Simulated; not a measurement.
# C₂H₃BO: a spread of methods and bases

Aim: run C₂H₃BO under a spread of inputs, and see what each costs and gives.

The runs use an electronic-structure code, Gaussian basis; the settings change from run to run.

## (1) The geometry

An earlier PBE0-D4 in a triple-zeta def2 set relaxation fixed the geometry.

SMILES `B1C=CO1`, 7 atoms, charge 0, spin multiplicity 1.

Atoms are counted from 1 here; the program's logs count them from 0.

Bond lengths: B1–C2 1.531 Å, B1–O4 1.432 Å, B1–H5 1.190 Å, C2–C3 1.346 Å, C2–H6 1.076 Å, C3–O4 1.395 Å, C3–H7 1.088 Å. Angles: C2–B1–O4 94.6°, C2–B1–H5 138.4°, O4–B1–H5 124.3°, B1–C2–C3 76.2°, B1–C2–H6 143.7°, C3–C2–H6 129.8°, C2–C3–O4 105.3°, C2–C3–H7 136.1°, O4–C3–H7 117.7°, B1–O4–C3 78.2°.

Geometry (Å):

```xyz
7
charge 0, multiplicity 1
B    -0.8025    0.3292   -0.4706
C     0.0091    0.3100    0.8274
C     0.5606   -0.6724    0.0906
O    -0.3886   -0.9770   -0.8850
H    -1.3159    1.1286   -1.1869
H     0.4514    0.9354    1.5838
H     1.5472   -1.1217   -0.0049
```

## (2) revPBE/STO-3G

Options: unrestricted orbitals, D3(BJ) with three-body dispersion, the search for lower states set to full.

Contents of in.yaml:

```yaml
crystal:
  periodic: [false, false, false]
  atoms:
    - {symbol: B, position_ang: [-0.802513, 0.329214, -0.470610]}
    - {symbol: C, position_ang: [0.009087, 0.310041, 0.827356]}
    - {symbol: C, position_ang: [0.560594, -0.672418, 0.090575]}
    - {symbol: O, position_ang: [-0.388578, -0.976995, -0.884954]}
    - {symbol: H, position_ang: [-1.315916, 1.128602, -1.186943]}
    - {symbol: H, position_ang: [0.451401, 0.935355, 1.583789]}
    - {symbol: H, position_ang: [1.547225, -1.121698, -0.004912]}
basis:
  gaussian: {orbitals: STO-3G}
magnetization: {spin_polarized: true, initial_magnetization: 0}
hamiltonian: {xc: {name: revPBE}, dispersion: d3bjatm}
scf: {lower_state_search: full}
output: {forces: true}
```

The run is started by

```sh
$ dft run in.yaml --threads 2 --pin off --events-out ev --progress --plain --max-ram 4352MiB
```

The program printed:

```text
Functional definition: revPBE
  name "revPBE"
  cite "Zhang & Yang, Phys. Rev. Lett. 80, 890 (1998) doi:10.1103/PhysRevLett.80.890"
  cite "Perdew, Burke & Ernzerhof, Phys. Rev. Lett. 77, 3865 (1996) doi:10.1103/PhysRevLett.77.3865"
  parameter kappa = 1.245
  parameter beta = 0.06672455060314922
  exchange = pbe_x(kappa = kappa, mu = beta*pi^2/3)
  correlation = pbe_c(beta = beta)
318 factors; integrals over basis functions are off by at most 5.0e-5 eV
mean field evaluation 1: about -4779.7138 eV, gradient 1.6e1 eV
mean field evaluation 2: about -4779.5989 eV, gradient 1.6e1 eV
mean field evaluation 4: about -4780.7757 eV, gradient 6.9e0 eV
mean field evaluation 8: about -4781.0544 eV, gradient 3.2e-2 eV
mean field evaluation 16: about -4776.6778 eV, gradient 1.1e1 eV
mean field -4781.05363016 eV, -175.7004801940 hartree, gradient 3.6e-5 eV, S^2 0.000000; 1 other end points of the search recorded, 0 dependent functions left out
the calculation of the forces begins
reference -4781.05365231 eV, -175.7004810077 hartree; 14, 14 occupied and 9, 9 virtual orbitals, 318 factors
Total energy: -4781.32353600 eV, -175.7103990503 hartree
Atom 0 at    -0.802513     0.329214    -0.470610 Å, force    -1.365811     1.910223    -0.580518 eV/Å
Atom 1 at     0.009087     0.310041     0.827356 Å, force    -0.955743     1.014334     1.420178 eV/Å
Atom 2 at     0.560594    -0.672418     0.090575 Å, force     2.954513    -0.670128     1.328222 eV/Å
Atom 3 at    -0.388578    -0.976995    -0.884954 Å, force    -2.229770    -2.268926    -2.947638 eV/Å
Atom 4 at    -1.315916     1.128602    -1.186943 Å, force     0.145709    -0.117268     0.155995 eV/Å
Atom 5 at     0.451401     0.935355     1.583789 Å, force     0.340465     0.599974     0.615893 eV/Å
Atom 6 at     1.547225    -1.121698    -0.004912 Å, force     1.110638    -0.468209     0.007868 eV/Å
Dipole moment:     0.245654     0.035802     0.043011 e Å
```

Run time: 0.45 s. Hardware: 2 threads of Intel Xeon 6975P-C, shared host.

Largest force 4.337 eV/Å, dipole 1.21 D, ⟨S²⟩ 0.000.

## (3) SVWN5/def2-TZVPD

Set apart from the defaults: high accuracy.

in.yaml, as its differences from that of step 2:

```diff
@@ -11,6 +11,5 @@
 basis:
-  gaussian: {orbitals: STO-3G}
-magnetization: {spin_polarized: true, initial_magnetization: 0}
-hamiltonian: {xc: {name: revPBE}, dispersion: d3bjatm}
-scf: {lower_state_search: full}
+  gaussian: {orbitals: def2-TZVPD}
+hamiltonian: {xc: {name: SVWN5}}
+accuracy: high
 output: {forces: true}
```

Same command.

The program printed, shortened:

```text
Functional definition: SVWN5
  name "SVWN5"
  cite "Dirac, Proc. Camb. Phil. Soc. 26, 376 (1930) doi:10.1017/S0305004100016108"
  cite "Slater, Phys. Rev. 81, 385 (1951) doi:10.1103/PhysRev.81.385"
  cite "Vosko, Wilk & Nusair, Can. J. Phys. 58, 1200 (1980) doi:10.1139/p80-159"
[...]
2890 factors; integrals over basis functions are off by at most 3.6e-9 eV
[...]
mean field -4805.00812897 eV, -176.5807917881 hartree, gradient 8.1e-8 eV, S^2 0.000000; 0 other end points of the search recorded, 0 dependent functions left out
[...]
reference -4805.00813330 eV, -176.5807919473 hartree; 14, 14 occupied and 164, 164 virtual orbitals, 2890 factors
Total energy: -4805.00813330 eV, -176.5807919473 hartree
Atom 0 at    -0.802513     0.329214    -0.470610 Å, force     0.233602    -0.238959     0.276229 eV/Å
Atom 1 at     0.009087     0.310041     0.827356 Å, force    -0.216533    -0.112223    -0.174056 eV/Å
Atom 2 at     0.560594    -0.672418     0.090575 Å, force    -0.444832     0.153332    -0.059692 eV/Å
Atom 3 at    -0.388578    -0.976995    -0.884954 Å, force    -0.017450    -0.049944    -0.043965 eV/Å
Atom 4 at    -1.315916     1.128602    -1.186943 Å, force    -0.053821     0.153278    -0.167843 eV/Å
Atom 5 at     0.451401     0.935355     1.583789 Å, force     0.142934     0.220110     0.245149 eV/Å
Atom 6 at     1.547225    -1.121698    -0.004912 Å, force     0.356099    -0.125594    -0.075822 eV/Å
Dipole moment:     0.269157     0.120064     0.148734 e Å
```

Wall time 6 s (2 threads of Intel Xeon 6975P-C, shared host); peak memory 0.69 GiB.

Largest force 0.474 eV/Å, dipole 1.59 D.

## (4) wB97/cc-pVTZ-DK

in.yaml, as its differences from that of step 3:

```diff
@@ -11,5 +11,4 @@
 basis:
-  gaussian: {orbitals: def2-TZVPD}
-hamiltonian: {xc: {name: SVWN5}}
-accuracy: high
+  gaussian: {orbitals: cc-pVTZ-DK}
+hamiltonian: {xc: {name: wB97}}
 output: {forces: true}
```

Same command.

The program printed, shortened:

```text
Functional definition: wB97
  name "wB97"
  cite "Chai & Head-Gordon, J. Chem. Phys. 128, 084106 (2008) doi:10.1063/1.2834918"
  cite "Becke, J. Chem. Phys. 107, 8554 (1997) doi:10.1063/1.475007"
[...]
  # The coefficients of nought are those of the uniform gas.
[...]
      + integral(e_c_pw_opposite_spin*poly(b97_u_opposite, 1, cos1, cos2, cos3, cos4))
890 factors; their error is unknown
275 factors; integrals over basis functions are off by at most 2.4e-5 eV
[...]
mean field -4848.00339908 eV, -178.1608388214 hartree, gradient 6.6e-5 eV, S^2 0.000000; 0 other end points of the search recorded, 0 dependent functions left out
[...]
reference -4848.00339039 eV, -178.1608385019 hartree; 14, 14 occupied and 148, 148 virtual orbitals, 890 factors
Total energy: -4848.00339039 eV, -178.1608385019 hartree
Relativity: scalar
Atom 0 at    -0.802513     0.329214    -0.470610 Å, force    -0.084758     0.127619    -0.047177 eV/Å
Atom 1 at     0.009087     0.310041     0.827356 Å, force     0.074927    -0.059063     0.005449 eV/Å
Atom 2 at     0.560594    -0.672418     0.090575 Å, force     0.135682     0.109957     0.176277 eV/Å
Atom 3 at    -0.388578    -0.976995    -0.884954 Å, force    -0.092954    -0.157783    -0.168829 eV/Å
Atom 4 at    -1.315916     1.128602    -1.186943 Å, force    -0.013626    -0.004039     0.009951 eV/Å
Atom 5 at     0.451401     0.935355     1.583789 Å, force     0.004210    -0.009421     0.006837 eV/Å
Atom 6 at     1.547225    -1.121698    -0.004912 Å, force    -0.023481    -0.007270     0.017492 eV/Å
Dipole moment:     0.276144     0.129060     0.149316 e Å
```

It took 2.7 s on 2 threads of Intel Xeon 6975P-C, shared host.

Largest force 0.249 eV/Å, dipole 1.63 D.

## (5) CAM-B3LYP/cc-pVDZ

Options: unrestricted orbitals, atoms shaken by 0.08 Å.

Contents of in.yaml:

```yaml
crystal:
  periodic: [false, false, false]
  atoms:
    - {symbol: B, position_ang: [-0.744250, 0.469131, -0.567141]}
    - {symbol: C, position_ang: [0.031822, 0.292504, 0.732215]}
    - {symbol: C, position_ang: [0.580875, -0.705017, 0.080901]}
    - {symbol: O, position_ang: [-0.359479, -1.088603, -0.870884]}
    - {symbol: H, position_ang: [-1.297849, 1.024313, -1.163731]}
    - {symbol: H, position_ang: [0.511367, 0.761901, 1.480186]}
    - {symbol: H, position_ang: [1.546170, -1.059476, -0.096058]}
basis:
  gaussian: {orbitals: cc-pVDZ}
magnetization: {spin_polarized: true, initial_magnetization: 0}
hamiltonian: {xc: {name: CAM-B3LYP}}
```

Launched as before.

The program printed, shortened:

```text
Functional definition: CAM-B3LYP
  name "CAM-B3LYP"
  cite "Yanai, Tew & Handy, Chem. Phys. Lett. 393, 51 (2004) doi:10.1016/j.cplett.2004.06.011"
  cite "Iikura, Tsuneda, Yanai & Hirao, J. Chem. Phys. 115, 3540 (2001) doi:10.1063/1.1383587"
  cite "Becke, Phys. Rev. A 38, 3098 (1988) doi:10.1103/PhysRevA.38.3098"
  cite "Lee, Yang & Parr, Phys. Rev. B 37, 785 (1988) doi:10.1103/PhysRevB.37.785"
  cite "Vosko, Wilk & Nusair, Can. J. Phys. 58, 1200 (1980) doi:10.1139/p80-159"
[...]
  # Exact exchange under (alpha + beta erf(omega r))/r, Becke's under what is left of 1/r.
[...]
652 factors; integrals over basis functions are off by at most 9.2e-4 eV
231 factors; integrals over basis functions are off by at most 7.6e-6 eV
[...]
mean field -4840.85152049 eV, -177.8980121308 hartree, gradient 7.2e-5 eV, S^2 0.000000; 0 other end points of the search recorded, 0 dependent functions left out
reference -4840.85161217 eV, -177.8980155001 hartree; 14, 14 occupied and 57, 57 virtual orbitals, 652 factors
Total energy: -4840.85161217 eV, -177.8980155001 hartree
```

It took 0.9 s on 2 threads of Intel Xeon 6975P-C, shared host.

⟨S²⟩ 0.000.

## (6) CCSD/def2-TZVPP

This run has relativity set to scalar, high accuracy.

Contents of in.yaml:

```yaml
crystal:
  periodic: [false, false, false]
  atoms:
    - {symbol: B, position_ang: [-0.802513, 0.329214, -0.470610]}
    - {symbol: C, position_ang: [0.009087, 0.310041, 0.827356]}
    - {symbol: C, position_ang: [0.560594, -0.672418, 0.090575]}
    - {symbol: O, position_ang: [-0.388578, -0.976995, -0.884954]}
    - {symbol: H, position_ang: [-1.315916, 1.128602, -1.186943]}
    - {symbol: H, position_ang: [0.451401, 0.935355, 1.583789]}
    - {symbol: H, position_ang: [1.547225, -1.121698, -0.004912]}
basis:
  gaussian: {orbitals: def2-TZVPP}
hamiltonian: {xc: {name: HF}, pseudopotentials: {relativity: scalar}}
correlation: {method: ccsd}
accuracy: high
```

Same command.

The program printed, shortened:

```text
Functional definition: HF
  name "HF"
  cite "Fock, Z. Phys. 61, 126 (1930) doi:10.1007/BF01340294"
  parent pbe
[...]
2857 factors; integrals over basis functions are off by at most 3.7e-9 eV
[...]
mean field -4820.14399809 eV, -177.1370247188 hartree, gradient 3.3e-8 eV, S^2 0.000000; 0 other end points of the search recorded, 0 dependent functions left out
4 core orbitals not correlated: weight in the atoms' cores, before any rotation towards them, 1.000 or more for the frozen orbitals, at most 0.000 for the correlated occupied ones
reference -4820.14399809 eV, -177.1370247188 hartree; 10, 10 occupied and 152, 152 virtual orbitals, 2857 factors
second order -17.40453862 eV of doubles, -0.00000000 eV of singles
cycle   1  -17.33627652 eV  change    6.8e-2 eV  update   9.9e-2
[...]
cycle  25  -17.89988092 eV  change  -8.4e-10 eV  update  5.1e-10
Total energy: -4838.04387901 eV, -177.7948332096 hartree
Relativity: scalar
```

It took 33 s on 2 threads of Intel Xeon 6975P-C, shared host; peak memory 3.4 GiB.

T1 0.015.

## (7) SPW92/cc-pVTZ-DK

Options: charge -1, multiplicity 2.

in.yaml, as its differences from that of step 6:

```diff
@@ -11,5 +11,5 @@
 basis:
-  gaussian: {orbitals: def2-TZVPP}
-hamiltonian: {xc: {name: HF}, pseudopotentials: {relativity: scalar}}
-correlation: {method: ccsd}
-accuracy: high
+  gaussian: {orbitals: cc-pVTZ-DK}
+total_charge: -1
+magnetization: {spin_polarized: true, initial_magnetization: 1}
+hamiltonian: {xc: {name: SPW92}}
```

The command is unchanged.

The program printed:

```text
Functional definition: SPW92
  name "SPW92"
  cite "Dirac, Proc. Camb. Phil. Soc. 26, 376 (1930) doi:10.1017/S0305004100016108"
  cite "Slater, Phys. Rev. 81, 385 (1951) doi:10.1103/PhysRev.81.385"
  cite "Perdew & Wang, Phys. Rev. B 45, 13244 (1992) doi:10.1103/PhysRevB.45.13244"
  exchange = slater_x
  correlation = pw_c
890 factors; their error is unknown
mean field evaluation 1: about -4800.0403 eV, gradient 3.7e1 eV
mean field evaluation 2: about -4777.5101 eV, gradient 7.3e1 eV
mean field evaluation 4: about -4806.0585 eV, gradient 8.9e0 eV
mean field evaluation 8: about -4806.3744 eV, gradient 2.3e-1 eV
mean field evaluation 16: about -4806.3533 eV, gradient 5.4e-4 eV
mean field -4806.35328920 eV, -176.6302255147 hartree, gradient 1.6e-5 eV, S^2 0.753049; 0 other end points of the search recorded, 0 dependent functions left out
reference -4806.35332144 eV, -176.6302266995 hartree; 15, 14 occupied and 147, 148 virtual orbitals, 890 factors
Total energy: -4806.35332144 eV, -176.6302266995 hartree
Relativity: scalar
```

Wall time 0.8 s (2 threads of Intel Xeon 6975P-C, shared host).

⟨S²⟩ 0.753.

## (8) revPBE0/cc-pVTZ

Options: D4 dispersion, the search for lower states set to off.

in.yaml, as its differences from that of step 7:

```diff
@@ -11,5 +11,5 @@
 basis:
-  gaussian: {orbitals: cc-pVTZ-DK}
-total_charge: -1
-magnetization: {spin_polarized: true, initial_magnetization: 1}
-hamiltonian: {xc: {name: SPW92}}
+  gaussian: {orbitals: cc-pVTZ}
+hamiltonian: {xc: {name: revPBE0}, dispersion: d4}
+scf: {lower_state_search: off}
+output: {forces: true}
```

Same command.

The program printed, shortened:

```text
Functional definition: revPBE0
  name "revPBE0"
  cite "Zhang & Yang, Phys. Rev. Lett. 80, 890 (1998) doi:10.1103/PhysRevLett.80.890"
  cite "Adamo & Barone, J. Chem. Phys. 110, 6158 (1999) doi:10.1063/1.478522"
  cite "Perdew, Burke & Ernzerhof, Phys. Rev. Lett. 77, 3865 (1996) doi:10.1103/PhysRevLett.77.3865"
[...]
905 factors; their error is unknown
[...]
mean field -4844.28948148 eV, -178.0243548672 hartree, gradient 8.0e-6 eV, S^2 0.000000; 0 other end points of the search recorded, 0 dependent functions left out
[...]
reference -4844.28951146 eV, -178.0243559687 hartree; 14, 14 occupied and 148, 148 virtual orbitals, 905 factors
Total energy: -4844.54573878 eV, -178.0337721491 hartree
Atom 0 at    -0.802513     0.329214    -0.470610 Å, force    -0.099754     0.095588    -0.075312 eV/Å
Atom 1 at     0.009087     0.310041     0.827356 Å, force    -0.000284     0.125684     0.199893 eV/Å
Atom 2 at     0.560594    -0.672418     0.090575 Å, force     0.185692    -0.085289     0.029690 eV/Å
Atom 3 at    -0.388578    -0.976995    -0.884954 Å, force    -0.077840    -0.138321    -0.154577 eV/Å
Atom 4 at    -1.315916     1.128602    -1.186943 Å, force    -0.002323     0.005181     0.003885 eV/Å
Atom 5 at     0.451401     0.935355     1.583789 Å, force     0.001601    -0.005420    -0.008604 eV/Å
Atom 6 at     1.547225    -1.121698    -0.004912 Å, force    -0.007093     0.002576     0.005026 eV/Å
Dipole moment:     0.272047     0.116921     0.145337 e Å
Checks for a lower state left out: stability, starts, cluster_reference, orbital_swaps, neighbouring_geometries, increment
```

Run time: 1.1 s. Hardware: 2 threads of Intel Xeon 6975P-C, shared host; peak memory 0.28 GiB.

Largest force 0.236 eV/Å, dipole 1.58 D.

## (9) wB97X/aug-pcseg-2

Set apart from the defaults: high accuracy.

in.yaml, as its differences from that of step 8:

```diff
@@ -11,5 +11,5 @@
 basis:
-  gaussian: {orbitals: cc-pVTZ}
-hamiltonian: {xc: {name: revPBE0}, dispersion: d4}
-scf: {lower_state_search: off}
+  gaussian: {orbitals: aug-pcseg-2}
+hamiltonian: {xc: {name: wB97X}}
+accuracy: high
 output: {forces: true}
```

The command is unchanged.

The program printed, shortened:

```text
Functional definition: wB97X
  name "wB97X"
  cite "Chai & Head-Gordon, J. Chem. Phys. 128, 084106 (2008) doi:10.1063/1.2834918"
  cite "Becke, J. Chem. Phys. 107, 8554 (1997) doi:10.1063/1.475007"
[...]
  # The coefficients of nought are those of the uniform gas.
[...]
      + exact_x_lr(omega)
[...]
      + integral(e_c_pw_opposite_spin*poly(b97_u_opposite, 1, cos1, cos2, cos3, cos4))
3778 factors; integrals over basis functions are off by at most 3.1e-9 eV
663 factors; integrals over basis functions are off by at most 1.7e-9 eV
[...]
mean field -4845.34788521 eV, -178.0632504868 hartree, gradient 2.3e-8 eV, S^2 0.000000; 0 other end points of the search recorded, 0 dependent functions left out
[...]
reference -4845.34787962 eV, -178.0632502812 hartree; 14, 14 occupied and 239, 239 virtual orbitals, 3778 factors
Total energy: -4845.34787962 eV, -178.0632502812 hartree
Atom 0 at    -0.802513     0.329214    -0.470610 Å, force    -0.090964     0.050963    -0.085133 eV/Å
Atom 1 at     0.009087     0.310041     0.827356 Å, force     0.121056    -0.118809    -0.116585 eV/Å
Atom 2 at     0.560594    -0.672418     0.090575 Å, force     0.116337     0.061043     0.158257 eV/Å
Atom 3 at    -0.388578    -0.976995    -0.884954 Å, force    -0.023276     0.064987     0.013700 eV/Å
Atom 4 at    -1.315916     1.128602    -1.186943 Å, force     0.003769    -0.037723     0.040521 eV/Å
Atom 5 at     0.451401     0.935355     1.583789 Å, force    -0.027759    -0.051695    -0.041488 eV/Å
Atom 6 at     1.547225    -1.121698    -0.004912 Å, force    -0.099164     0.031234     0.030728 eV/Å
Dipole moment:     0.270657     0.139545     0.156911 e Å
```

Run time: 32 s. Hardware: 2 threads of Intel Xeon 6975P-C, shared host; peak memory 2.2 GiB.

Largest force 0.206 eV/Å, dipole 1.65 D.

## (10) RPBE/cc-pVTZ-DK

Set apart from the defaults: charge +1, multiplicity 2, atoms shaken by 0.03 Å.

Contents of in.yaml:

```yaml
crystal:
  periodic: [false, false, false]
  atoms:
    - {symbol: B, position_ang: [-0.807708, 0.329947, -0.453595]}
    - {symbol: C, position_ang: [0.049305, 0.295896, 0.821407]}
    - {symbol: C, position_ang: [0.539260, -0.673335, 0.112287]}
    - {symbol: O, position_ang: [-0.363143, -0.974098, -0.921392]}
    - {symbol: H, position_ang: [-1.347419, 1.104214, -1.185605]}
    - {symbol: H, position_ang: [0.428814, 0.940187, 1.547458]}
    - {symbol: H, position_ang: [1.553373, -1.084165, 0.056333]}
basis:
  gaussian: {orbitals: cc-pVTZ-DK}
total_charge: 1
magnetization: {spin_polarized: true, initial_magnetization: 1}
hamiltonian: {xc: {name: RPBE}}
output: {forces: true}
```

Launched as before.

The program printed, shortened:

```text
Functional definition: RPBE
  name "RPBE"
  cite "Hammer, Hansen & Nørskov, Phys. Rev. B 59, 7413 (1999) doi:10.1103/PhysRevB.59.7413"
  cite "Perdew, Burke & Ernzerhof, Phys. Rev. Lett. 77, 3865 (1996) doi:10.1103/PhysRevLett.77.3865"
[...]
890 factors; their error is unknown
[...]
mean field -4839.45490021 eV, -177.8466872823 hartree, gradient 9.2e-6 eV, S^2 0.756366; 1 other end points of the search recorded, 0 dependent functions left out
[...]
reference -4839.45493278 eV, -177.8466884791 hartree; 14, 13 occupied and 148, 149 virtual orbitals, 890 factors
Total energy: -4839.45493278 eV, -177.8466884791 hartree
Relativity: scalar
Atom 0 at    -0.807708     0.329947    -0.453595 Å, force    -1.466978     1.231388    -1.902156 eV/Å
Atom 1 at     0.049305     0.295896     0.821407 Å, force    -2.480924     2.482512     1.361066 eV/Å
Atom 2 at     0.539260    -0.673335     0.112287 Å, force     3.440660    -4.475375    -2.775199 eV/Å
Atom 3 at    -0.363143    -0.974098    -0.921392 Å, force     0.061115     0.186419     1.730702 eV/Å
Atom 4 at    -1.347419     1.104214    -1.185605 Å, force     0.000707    -0.001305     0.190471 eV/Å
Atom 5 at     0.428814     0.940187     1.547458 Å, force     0.370957     0.773033     1.648596 eV/Å
Atom 6 at     1.553373    -1.084165     0.056333 Å, force     0.074463    -0.196672    -0.253481 eV/Å
Dipole moment:     0.223889     0.245072     0.338189 e Å
```

Run time: 1.8 s. Hardware: 2 threads of Intel Xeon 6975P-C, shared host.

Largest force 6.290 eV/Å, ⟨S²⟩ 0.756.

## (11) The runs in one table

```tsv
level	charge	multiplicity	geometry	functions	energy (eV)	time
revPBE/STO-3G	0	1	relaxed	23	-4781.324	0.45 s
SVWN5/def2-TZVPD	0	1	relaxed	178	-4805.008	6 s
wB97/cc-pVTZ-DK	0	1	relaxed	162	-4848.003	2.7 s
CAM-B3LYP/cc-pVDZ	0	1	shaken	71	-4840.852	0.9 s
CCSD/def2-TZVPP	0	1	relaxed	166	-4838.044	33 s
SPW92/cc-pVTZ-DK	-1	2	relaxed	162	-4806.353	0.8 s
revPBE0/cc-pVTZ	0	1	relaxed	162	-4844.546	1.1 s
wB97X/aug-pcseg-2	0	1	relaxed	253	-4845.348	32 s
RPBE/cc-pVTZ-DK	1	2	shaken	162	-4839.455	1.8 s
```

## (12) Summary of results

| quantity | value |
| --- | --- |
| runs | 9 |
| quickest | revPBE/STO-3G, 0.45 s |
| slowest | CCSD/def2-TZVPP, 33 s |
| spread of total energies, same state and geometry | 66.7 eV |
| dipole, same state and geometry | 1.21 to 1.65 D |

**Reading.** Run time spans a factor of 72, from revPBE/STO-3G to CCSD/def2-TZVPP. The jobs differ in tasks and options as well as level. Total energies at one charge and spin differ by 67 eV between levels, so only differences within one level mean anything. At the PBE0-D4/def2-TZVP geometry and in the same state, runs without warnings or point charges leave forces up to 4.34 eV/Å (revPBE/STO-3G). At that geometry and state the dipole changes by 36 % between the lowest and highest value.
